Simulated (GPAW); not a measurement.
Crystal: InSb3.

```
CELL_PARAMETERS angstrom
0.00000 3.79455 3.79455
3.79455 0.00000 3.79455
3.79455 3.79455 0.00000
ATOMIC_POSITIONS crystal
Sb 0.50000 0.50000 0.50000
Sb 0.75000 0.75000 0.75000
Sb 0.25000 0.25000 0.25000
In 0.00000 0.00000 0.00000
```

The cell comes from a database or a generator and needn't be the stable form of this composition.

- Program: GPAW 26.7.0
- Task: relaxation of cell and atoms
- Functional: PBEsol
- Potentials or basis: PAW data sets generated in the run's folder for this functional
- Cutoff: 600 eV
- Basis: pw
- k mesh: 5 × 5 × 5
- Occupations: fermi-dirac, width 0.05 eV
- Spin: no spin polarisation

At the start: pressure -3.3 GPa; volume 27.32 Å³/atom.

How do energy, volume and symmetry change on relaxing?

Over 4 steps the energy falls by 19.8 meV/atom and the volume is 25.68 Å³/atom (-6.0 %); space group Fm-3m (No. 225, to 0.05 Å).

Step by step:
| step | energy change (eV) | largest force (eV/Å) | pressure (GPa) | volume (Å³) |
| --- | --- | --- | --- | --- |
| 1 | 0.0000 | 0.0000 | -3.33 | 109.27 |
| 2 | -0.0137 | 0.0000 | -3.07 | 108.61 |
| 3 | -0.0767 | 0.0000 | 0.73 | 101.48 |
| 4 | -0.0791 | 0.0000 | -0.09 | 102.74 |

Final structure:
```xyz
4
Lattice="0.0000 3.7174 3.7174 3.7174 0.0000 3.7174 3.7174 3.7174 0.0000" Properties=species:S:1:pos:R:3 pbc="T T T"
Sb    3.7174    3.7174    3.7174
Sb    5.5760    5.5760    5.5760
Sb    1.8587    1.8587    1.8587
In    0.0000    0.0000    0.0000
```

Caveat: the real-space grid changes only in steps as the cell moves.

Cost: the PBEsol cell relaxation behind this (4 atoms in its input) took 1.7 min on one thread of Arm Neoverse V2. The host was shared with other jobs, which can slow a run.
